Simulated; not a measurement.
**GeH₃O (doublet): one geometry, many settings at a displaced geometry (v1)**

What do other methods and options give for GeH₃O (doublet) at this geometry, and how long do they take?

The runs use an electronic-structure code, Gaussian basis; the settings change from run to run.

16 further runs of the same task are left out: 1 for a known fault of the program, 3 that didn't finish, 12 set aside as unsound or not needed.

## Step 1: The geometry

The geometry is a PBE0/def2-TZVP stationary point (not a proven minimum) with its atoms shifted at random (size 0.040 Å). No spin-orbit coupling is included. The filled d shell of Ge may be among the frozen orbitals whatever the setting's name suggests; the logs give the count.

5 atoms, charge 0, spin multiplicity 2.

Atoms are counted from 1 here; the program's logs count them from 0.

Bond lengths: Ge1–O2 1.806 Å, Ge1–H3 1.574 Å, Ge1–H4 1.538 Å, Ge1–H5 1.562 Å. Angles: O2–Ge1–H3 100.2°, O2–Ge1–H4 109.1°, O2–Ge1–H5 105.9°, H3–Ge1–H4 113.6°, H3–Ge1–H5 118.1°, H4–Ge1–H5 109.1°.

## Step 2: CCSD(T) on UHF/STO-3G

Input file in.yaml:

```yaml
crystal:
  periodic: [false, false, false]
  atoms:
    - {symbol: Ge, position_ang: [0.002913, 0.002597, 0.301943]}
    - {symbol: O, position_ang: [-0.015164, -0.013546, -1.504057]}
    - {symbol: H, position_ang: [1.554688, 0.045879, 0.563736]}
    - {symbol: H, position_ang: [-0.740859, 1.253125, 0.800904]}
    - {symbol: H, position_ang: [-0.783051, -1.271149, 0.749414]}
basis:
  gaussian: {orbitals: STO-3G}
magnetization: {spin_polarized: true, initial_magnetization: 1}
correlation: {method: ccsd_t, electrons: valence}
```

The run is started by

```
dft run in.yaml --threads 1 --pin off --events-out ev --progress --plain --max-ram 2393MiB
```

The log of the run, cut to the lines that bear on the results:

```text
Functional definition: HF
  name "HF"
  cite "Fock, Z. Phys. 61, 126 (1930) doi:10.1007/BF01340294"
  parent pbe
[...]
293 factors; integrals over basis functions are off by at most 2.7e-5 eV
[...]
mean field -57887.16501531 eV, -2127.3140769830 hartree, gradient 9.4e-6 eV, S^2 0.758614; 6 other end points of the search recorded, 0 dependent functions left out
determinant -57887.16501531 eV, -2127.3140769830 hartree, with singles and doubles -57889.32837592 eV, -2127.3935790188 hartree
determinant -57887.12090758 eV, -2127.3124560536 hartree, with singles and doubles -57889.28225966 eV, -2127.3918842776 hartree
determinant -57887.16501531 eV, -2127.3140769830 hartree, with singles and doubles -57889.32966680 eV, -2127.3936264580 hartree
determinant -57887.12090758 eV, -2127.3124560536 hartree, with singles and doubles -57889.28354195 eV, -2127.3919314008 hartree
10 core orbitals not correlated: weight in the atoms' cores, before any rotation towards them, 1.000 or more for the frozen orbitals, at most 0.000 for the correlated occupied ones
reference -57887.16501531 eV, -2127.3140769830 hartree; 12, 11 occupied and 4, 5 virtual orbitals, 293 factors
second order -1.46060728 eV of doubles, -0.00000000 eV of singles
cycle   1  -2.16464834 eV  change    3.2e-6 eV  update   5.9e-6
perturbative correction -0.03650357 eV, -0.0013414815 hartree
Total energy: -57889.36616722 eV, -2127.3949678235 hartree
```

Run time: 0.78 s. Hardware: 1 thread of Intel Xeon 6975P-C, shared host.

From the report: ⟨S²⟩ of the determinant 0.759 (pure doublet: 0.75); correlation -2.2012 eV; T1 0.008; largest double amplitude 0.07.

## Step 3: CASCI(7,7)/STO-3G

in.yaml, as its differences from that of step 2:

```diff
@@ -10,3 +10,5 @@
   gaussian: {orbitals: STO-3G}
-magnetization: {spin_polarized: true, initial_magnetization: 1}
-correlation: {method: ccsd_t, electrons: valence}
+magnetization: {spin_polarized: false, initial_magnetization: 1}
+correlation: {active_space: {window: {electrons: 7, orbitals: 7}, fixed_orbitals: true, states: [{multiplicity: 2, weights: [1, 0.5, 1, 1]}], root: 2}}
+scf: {lower_state_search: light}
+output: {forces: true}
```

Launched as before.

The log of the run, cut to the lines that bear on the results:

```text
Functional definition: HF
  name "HF"
  cite "Fock, Z. Phys. 61, 126 (1930) doi:10.1007/BF01340294"
  parent pbe
[...]
369 factors; integrals over basis functions are off by at most 4.1e-8 eV
[...]
mean field -57887.12864526 eV, -2127.3127404084 hartree, gradient 6.7e-6 eV, S^2 0.750000; 4 other end points of the search recorded, 0 dependent functions left out
reference -57887.12864526 eV, -2127.3127404084 hartree; 22, 21 occupied and 4, 5 virtual orbitals, 369 factors
state -57887.79253493 eV, -2127.3371379035 hartree
state -57885.35015281 eV, -2127.2473820161 hartree
state -57883.03256033 eV, -2127.1622120636 hartree
state -57877.73101867 eV, -2126.9673840011 hartree
[...]
Total energy: -57883.03256033 eV, -2127.1622120636 hartree
Atom 0 at     0.002913     0.002597     0.301943 Å, force    -0.394563    -0.566993     0.735914 eV/Å
Atom 1 at    -0.015164    -0.013546    -1.504057 Å, force    -0.228112     0.368093     0.560968 eV/Å
Atom 2 at     1.554688     0.045879     0.563736 Å, force    -2.011998    -0.395806     0.059953 eV/Å
Atom 3 at    -0.740859     1.253125     0.800904 Å, force     0.896393    -2.092602    -0.923763 eV/Å
Atom 4 at    -0.783051    -1.271149     0.749414 Å, force     1.738280     2.687308    -0.433072 eV/Å
Dipole moment:    -0.027729     0.131626     0.149815 e Å
```

It took 0.51 s on 1 thread of Intel Xeon 6975P-C, shared host.

From the report: 1,225 determinants; active occupations (of the averaged states) 1.99, 1.69, 1.57, 1.42, 0.31, 0.01, 0.01.

## Step 4: CASCI(7,7)/STO-3G

in.yaml, as its differences from that of step 3:

```diff
@@ -11,4 +11,2 @@
 magnetization: {spin_polarized: false, initial_magnetization: 1}
-correlation: {active_space: {window: {electrons: 7, orbitals: 7}, fixed_orbitals: true, states: [{multiplicity: 2, weights: [1, 0.5, 1, 1]}], root: 2}}
-scf: {lower_state_search: light}
-output: {forces: true}
+correlation: {active_space: {window: {electrons: 7, orbitals: 7}, fixed_orbitals: true, states: [{multiplicity: 2, weights: [1, 0.5]}]}}
```

Launched as before.

The log of the run:

```text
Functional definition: HF
  name "HF"
  cite "Fock, Z. Phys. 61, 126 (1930) doi:10.1007/BF01340294"
  parent pbe
  exchange = exact_x
  correlation = 0
369 factors; integrals over basis functions are off by at most 4.1e-8 eV
mean field evaluation 1: about -57882.0295 eV, gradient 2.4e1 eV
mean field evaluation 2: about -57882.0491 eV, gradient 2.4e1 eV
mean field evaluation 4: about -57887.0645 eV, gradient 1.9e0 eV
mean field evaluation 8: about -57887.0910 eV, gradient 3.4e-2 eV
mean field evaluation 16: about -57887.1248 eV, gradient 2.7e-1 eV
mean field evaluation 32: about -57887.0831 eV, gradient 3.7e-1 eV
mean field -57887.12864526 eV, -2127.3127404084 hartree, gradient 6.7e-6 eV, S^2 0.750000; 4 other end points of the search recorded, 0 dependent functions left out
reference -57887.12864526 eV, -2127.3127404084 hartree; 22, 21 occupied and 4, 5 virtual orbitals, 369 factors
state -57887.79253492 eV, -2127.3371379034 hartree
state -57885.35015279 eV, -2127.2473820156 hartree
Total energy: -57886.97840755 eV, -2127.3072192741 hartree
```

Run time: 0.3 s. Hardware: 1 thread of Intel Xeon 6975P-C, shared host.

From the report: 1,225 determinants; active occupations (of the averaged states) 1.99, 1.97, 1.66, 1.33, 0.03, 0.01, 0.01.

## Step 5: HF/cc-pVDZ

in.yaml, as its differences from that of step 4:

```diff
@@ -9,4 +9,6 @@
 basis:
-  gaussian: {orbitals: STO-3G}
-magnetization: {spin_polarized: false, initial_magnetization: 1}
-correlation: {active_space: {window: {electrons: 7, orbitals: 7}, fixed_orbitals: true, states: [{multiplicity: 2, weights: [1, 0.5]}]}}
+  gaussian: {orbitals: cc-pVDZ}
+magnetization: {spin_polarized: true, initial_magnetization: 1}
+hamiltonian: {xc: hf}
+scf: {lower_state_search: light}
+output: {forces: true, orbitals: {seedname: orbitals}}
```

Same command.

The log of the run, cut to the lines that bear on the results:

```text
Functional definition: HF
  name "HF"
  cite "Fock, Z. Phys. 61, 126 (1930) doi:10.1007/BF01340294"
  parent pbe
[...]
584 factors; integrals over basis functions are off by at most 9.4e-4 eV
[...]
mean field -58556.12286260 eV, -2151.8978244349 hartree, gradient 2.9e-6 eV, S^2 0.757050; 3 other end points of the search recorded, 0 dependent functions left out
[...]
reference -58556.12286260 eV, -2151.8978244349 hartree; 22, 21 occupied and 34, 35 virtual orbitals, 584 factors
Total energy: -58556.12286260 eV, -2151.8978244349 hartree
Atom 0 at     0.002913     0.002597     0.301943 Å, force     0.188438    -0.216742     0.095679 eV/Å
Atom 1 at    -0.015164    -0.013546    -1.504057 Å, force    -0.046408     0.024992    -0.279518 eV/Å
Atom 2 at     1.554688     0.045879     0.563736 Å, force    -0.827601    -0.130888     0.137167 eV/Å
Atom 3 at    -0.740859     1.253125     0.800904 Å, force     0.177765    -0.057937     0.043967 eV/Å
Atom 4 at    -0.783051    -1.271149     0.749414 Å, force     0.507806     0.380575     0.002704 eV/Å
Dipole moment:     0.012376    -0.001036     0.492352 e Å
```

It took 1.9 s on 1 thread of Intel Xeon 6975P-C, shared host.

From the report: ⟨S²⟩ of the determinant 0.757 (pure doublet: 0.75).

## Step 6: MP2 on ROHF/cc-pVDZ

in.yaml, as its differences from that of step 5:

```diff
@@ -9,6 +9,5 @@
 basis:
-  gaussian: {orbitals: cc-pVDZ}
-magnetization: {spin_polarized: true, initial_magnetization: 1}
-hamiltonian: {xc: hf}
-scf: {lower_state_search: light}
-output: {forces: true, orbitals: {seedname: orbitals}}
+  gaussian: {orbitals: cc-pVDZ, fitting: {mean_field: def2-universal-jkfit}}
+magnetization: {spin_polarized: false, initial_magnetization: 1}
+correlation: {method: mp2, electrons: outside_noble_gas}
+accuracy: high
```

The command is unchanged.

The log of the run, cut to the lines that bear on the results:

```text
Functional definition: HF
  name "HF"
  cite "Fock, Z. Phys. 61, 126 (1930) doi:10.1007/BF01340294"
  parent pbe
[...]
397 factors; integrals over basis functions are off by at most 3.9e-1 eV
[...]
mean field -58556.01469284 eV, -2151.8938492695 hartree, gradient 2.6e-8 eV, S^2 0.750000; 9 other end points of the search recorded, 0 dependent functions left out
[...]
15 core orbitals not correlated: weight in the atoms' cores, before any rotation towards them, 0.992 or more for the frozen orbitals, at most 0.007 for the correlated occupied ones
reference -58556.01469284 eV, -2151.8938492695 hartree; 7, 6 occupied and 34, 35 virtual orbitals, 397 factors
second order -6.59194196 eV of doubles, -0.07309438 eV of singles
Total energy: -58562.67972917 eV, -2152.1387848371 hartree
```

Run time: 2.8 s. Hardware: 1 thread of Intel Xeon 6975P-C, shared host.

## Step 7: CCSD(T) on UHF/cc-pVDZ

in.yaml, as its differences from that of step 6:

```diff
@@ -9,5 +9,5 @@
 basis:
-  gaussian: {orbitals: cc-pVDZ, fitting: {mean_field: def2-universal-jkfit}}
-magnetization: {spin_polarized: false, initial_magnetization: 1}
-correlation: {method: mp2, electrons: outside_noble_gas}
-accuracy: high
+  gaussian: {orbitals: cc-pVDZ}
+magnetization: {spin_polarized: true, initial_magnetization: 1}
+correlation: {method: ccsd_t, electrons: valence, diis_vectors: 4}
+scf: {lower_state_search: off}
```

Same command.

The log of the run, cut to the lines that bear on the results:

```text
Functional definition: HF
  name "HF"
  cite "Fock, Z. Phys. 61, 126 (1930) doi:10.1007/BF01340294"
  parent pbe
[...]
584 factors; integrals over basis functions are off by at most 9.4e-4 eV
[...]
mean field -58556.12286260 eV, -2151.8978244349 hartree, gradient 3.8e-6 eV, S^2 0.757050; 0 other end points of the search recorded, 0 dependent functions left out
10 core orbitals not correlated: weight in the atoms' cores, before any rotation towards them, 1.000 or more for the frozen orbitals, at most 0.000 for the correlated occupied ones
reference -58556.12286260 eV, -2151.8978244349 hartree; 12, 11 occupied and 34, 35 virtual orbitals, 584 factors
second order -7.09826430 eV of doubles, -0.00000000 eV of singles
cycle   1  -7.70910459 eV  change   -6.1e-1 eV  update   7.3e-2
[...]
cycle  15  -8.04977222 eV  change   -3.9e-6 eV  update   2.5e-5
perturbative correction -0.17333240 eV, -0.0063698482 hartree
Total energy: -58564.34596722 eV, -2152.2000179561 hartree
Checks for a lower state left out: stability, starts, cluster_reference, orbital_swaps, neighbouring_geometries, increment
```

It took 2.6 s on 1 thread of Intel Xeon 6975P-C, shared host.

From the report: ⟨S²⟩ of the determinant 0.757 (pure doublet: 0.75); correlation -8.2231 eV; T1 0.013; largest double amplitude 0.02.

## Step 8: MRCISD+Q(relaxed)(3,2)/STO-3G

in.yaml, as its differences from that of step 7:

```diff
@@ -9,5 +9,5 @@
 basis:
-  gaussian: {orbitals: cc-pVDZ}
-magnetization: {spin_polarized: true, initial_magnetization: 1}
-correlation: {method: ccsd_t, electrons: valence, diis_vectors: 4}
-scf: {lower_state_search: off}
+  gaussian: {orbitals: STO-3G, point_charges: [{charge: -1.00, position_ang: [5.007, 0.827, 0.275]}]}
+magnetization: {spin_polarized: false, initial_magnetization: 1}
+correlation: {method: fic_mrcisd_q_relaxed, electrons: valence, active_space: {window: {electrons: 3, orbitals: 2}}}
+accuracy: high
```

Same command.

The log of the run, cut to the lines that bear on the results:

```text
Functional definition: HF
  name "HF"
  cite "Fock, Z. Phys. 61, 126 (1930) doi:10.1007/BF01340294"
  parent pbe
[...]
382 factors; integrals over basis functions are off by at most 1.5e-8 eV
[...]
mean field -57887.20995761 eV, -2127.3157285819 hartree, gradient 2.7e-8 eV, S^2 0.750000; 4 other end points of the search recorded, 0 dependent functions left out
reference -57887.20995761 eV, -2127.3157285819 hartree; 22, 21 occupied and 4, 5 virtual orbitals, 382 factors
state -57887.20995761 eV, -2127.3157285819 hartree
contracted CI cycle   1: correlation 0.00000000 eV, 0.0000000000 hartree, residual 8.85e0 eV
contracted CI cycle   2: correlation -2.01095639 eV, -0.0739012841 hartree, residual 1.94e0 eV
contracted CI cycle   3: correlation -2.10484135 eV, -0.0773514930 hartree, residual 4.94e-1 eV
contracted CI cycle   4: correlation -2.11140091 eV, -0.0775925523 hartree, residual 1.72e-1 eV
[...]
contracted CI cycle   8: correlation -2.11237458 eV, -0.0776283339 hartree, residual 4.31e-3 eV
contracted CI cycle   9: correlation -2.11237513 eV, -0.0776283542 hartree, residual 1.83e-3 eV
contracted CI cycle  10: correlation -2.11237526 eV, -0.0776283591 hartree, residual 9.51e-4 eV
contracted CI cycle  11: correlation -2.11237530 eV, -0.0776283605 hartree, residual 4.56e-4 eV
contracted CI cycle  12: correlation -2.11237531 eV, -0.0776283607 hartree, residual 1.71e-4 eV
contracted CI cycle  13: correlation -2.11237531 eV, -0.0776283607 hartree, residual 5.72e-5 eV
contracted CI cycle  14: correlation -2.11237531 eV, -0.0776283607 hartree, residual 1.94e-5 eV
contracted CI cycle  15: correlation -2.11237531 eV, -0.0776283607 hartree, residual 6.92e-6 eV
state -57887.20995761 eV, -2127.3157285819 hartree; corrected -57889.45702894 eV, -2127.3983069302 hartree
WARN: 1 active orbitals are nearly empty or full. The corrections depend on them more than the energy does, and are more stable in an active space without them
Total energy: -57889.45702894 eV, -2127.3983069302 hartree
```

Run time: 0.51 s. Hardware: 1 thread of Intel Xeon 6975P-C, shared host.

From the report: 2 determinants; active occupations 2.00, 1.00. The report marks this result as in doubt.

## Step 9: MP2 on UHF/6-31G*

Input file in.yaml:

```yaml
crystal:
  periodic: [false, false, false]
  atoms:
    - {symbol: Ge, position_ang: [0.002913, 0.002597, 0.301943]}
    - {symbol: O, position_ang: [-0.015164, -0.013546, -1.504057]}
    - {symbol: H, position_ang: [1.554688, 0.045879, 0.563736]}
    - {symbol: H, position_ang: [-0.740859, 1.253125, 0.800904]}
    - {symbol: H, position_ang: [-0.783051, -1.271149, 0.749414]}
basis:
  gaussian: {orbitals: "6-31G*"}
magnetization: {spin_polarized: true, initial_magnetization: 1}
correlation: {method: mp2, electrons: outside_noble_gas}
accuracy: high
output: {forces: true}
```

The command is unchanged.

The log of the run, cut to the lines that bear on the results:

```text
Functional definition: HF
  name "HF"
  cite "Fock, Z. Phys. 61, 126 (1930) doi:10.1007/BF01340294"
  parent pbe
[...]
1077 factors; integrals over basis functions are off by at most 4.0e-9 eV
[...]
mean field -58548.89162756 eV, -2151.6320814488 hartree, gradient 1.3e-8 eV, S^2 0.757664; 5 other end points of the search recorded, 0 dependent functions left out
15 core orbitals not correlated: weight in the atoms' cores, before any rotation towards them, 0.992 or more for the frozen orbitals, at most 0.008 for the correlated occupied ones
reference -58548.89162756 eV, -2151.6320814488 hartree; 7, 6 occupied and 34, 35 virtual orbitals, 1077 factors
second order -5.89695838 eV of doubles, -0.00000000 eV of singles
[...]
Total energy: -58554.78858595 eV, -2151.8487906723 hartree
Atom 0 at     0.002913     0.002597     0.301943 Å, force     0.135759    -0.220566     0.072381 eV/Å
Atom 1 at    -0.015164    -0.013546    -1.504057 Å, force     0.010142     0.012882    -0.478010 eV/Å
Atom 2 at     1.554688     0.045879     0.563736 Å, force    -0.552969    -0.113787     0.138843 eV/Å
Atom 3 at    -0.740859     1.253125     0.800904 Å, force     0.047471     0.158805     0.168390 eV/Å
Atom 4 at    -0.783051    -1.271149     0.749414 Å, force     0.359597     0.162665     0.098395 eV/Å
Dipole moment:     0.016540    -0.001444     0.469138 e Å
```

Run time: 5.5 s. Hardware: 1 thread of Intel Xeon 6975P-C, shared host.

From the report: ⟨S²⟩ of the determinant 0.758 (pure doublet: 0.75).

## Step 10: NEVPT2(3,3)/6-31G

in.yaml, as its differences from that of step 9:

```diff
@@ -9,6 +9,4 @@
 basis:
-  gaussian: {orbitals: "6-31G*"}
-magnetization: {spin_polarized: true, initial_magnetization: 1}
-correlation: {method: mp2, electrons: outside_noble_gas}
-accuracy: high
-output: {forces: true}
+  gaussian: {orbitals: 6-31G}
+magnetization: {spin_polarized: false, initial_magnetization: 1}
+correlation: {method: sc_nevpt2, electrons: valence, active_space: {window: {electrons: 3, orbitals: 3}, states: [{multiplicity: 2, weights: [1, 1, 0.5]}], root: 1}}
```

The command is unchanged.

The log of the run, cut to the lines that bear on the results:

```text
Functional definition: HF
  name "HF"
  cite "Fock, Z. Phys. 61, 126 (1930) doi:10.1007/BF01340294"
  parent pbe
[...]
798 factors; integrals over basis functions are off by at most 8.4e-8 eV
[...]
mean field -58546.64169829 eV, -2151.5493980732 hartree, gradient 8.5e-6 eV, S^2 0.750000; 8 other end points of the search recorded, 0 dependent functions left out
reference -58546.64169829 eV, -2151.5493980732 hartree; 22, 21 occupied and 22, 23 virtual orbitals, 798 factors
state -58546.54618822 eV, -2151.5458881428 hartree
state -58546.48999872 eV, -2151.5438232167 hartree
state -58538.55990655 eV, -2151.2523977046 hartree
state -58546.54618822 eV, -2151.5458881428 hartree; corrected -58554.91352046 eV, -2151.8533819309 hartree
state -58546.48999872 eV, -2151.5438232167 hartree; corrected -58554.84549772 eV, -2151.8508821414 hartree
state -58538.55990655 eV, -2151.2523977046 hartree; corrected -58548.12765529 eV, -2151.6040059855 hartree
Total energy: -58554.84549772 eV, -2151.8508821414 hartree
```

Wall time 2 s (1 thread of Intel Xeon 6975P-C, shared host).

From the report: 9 determinants; active occupations (of the averaged states) 1.40, 1.40, 0.20.

## Step 11: The runs in one table

Where basis and cores are those of an earlier UCCSDT(Q)/cc-pVDZ run (-58563.8255 eV), and the state is the same kind, the miss against it is given. † marks a result that the program doubts.

```tsv
level	correlated	functions	energy (eV)	from UCCSDT(Q) (meV)	time
CCSD(T) on UHF/STO-3G	valence	26	-57889.3662		0.78 s
CASCI(7,7)/STO-3G (excited root 2 of an average)		26	-57883.0326		0.51 s
CASCI(7,7)/STO-3G (mean of several states)		26	-57886.9784		0.3 s
HF/cc-pVDZ		56	-58556.1229	7702.7	1.9 s
MP2 on ROHF/cc-pVDZ	outside noble gas	56	-58562.6797	1145.8	2.8 s
CCSD(T) on UHF/cc-pVDZ	valence	56	-58564.3460		2.6 s
MRCISD+Q(relaxed)(3,2)/STO-3G (beside a point charge) †	valence	26	-57889.4570		0.51 s
MP2 on UHF/6-31G*	outside noble gas	56	-58554.7886		5.5 s
NEVPT2(3,3)/6-31G (excited root 1 of an average)	valence	44	-58554.8455		2 s
```

## Step 12: Outcome

| quantity | value |
| --- | --- |
| runs | 9 |
| quickest | CASCI(7,7)/STO-3G (mean of several states), 0.3 s |
| slowest | MP2 on UHF/6-31G*, 5.5 s |

**Reading.** Total energies in different bases, with other cores or another treatment of relativity can't be set against each other. MP2 on UHF/6-31G* took 18 times as long as CASCI(7,7)/STO-3G (mean of several states); the jobs differ in more than the method. Hartree-Fock, CASSCF and CASCI lack dynamic correlation by design.
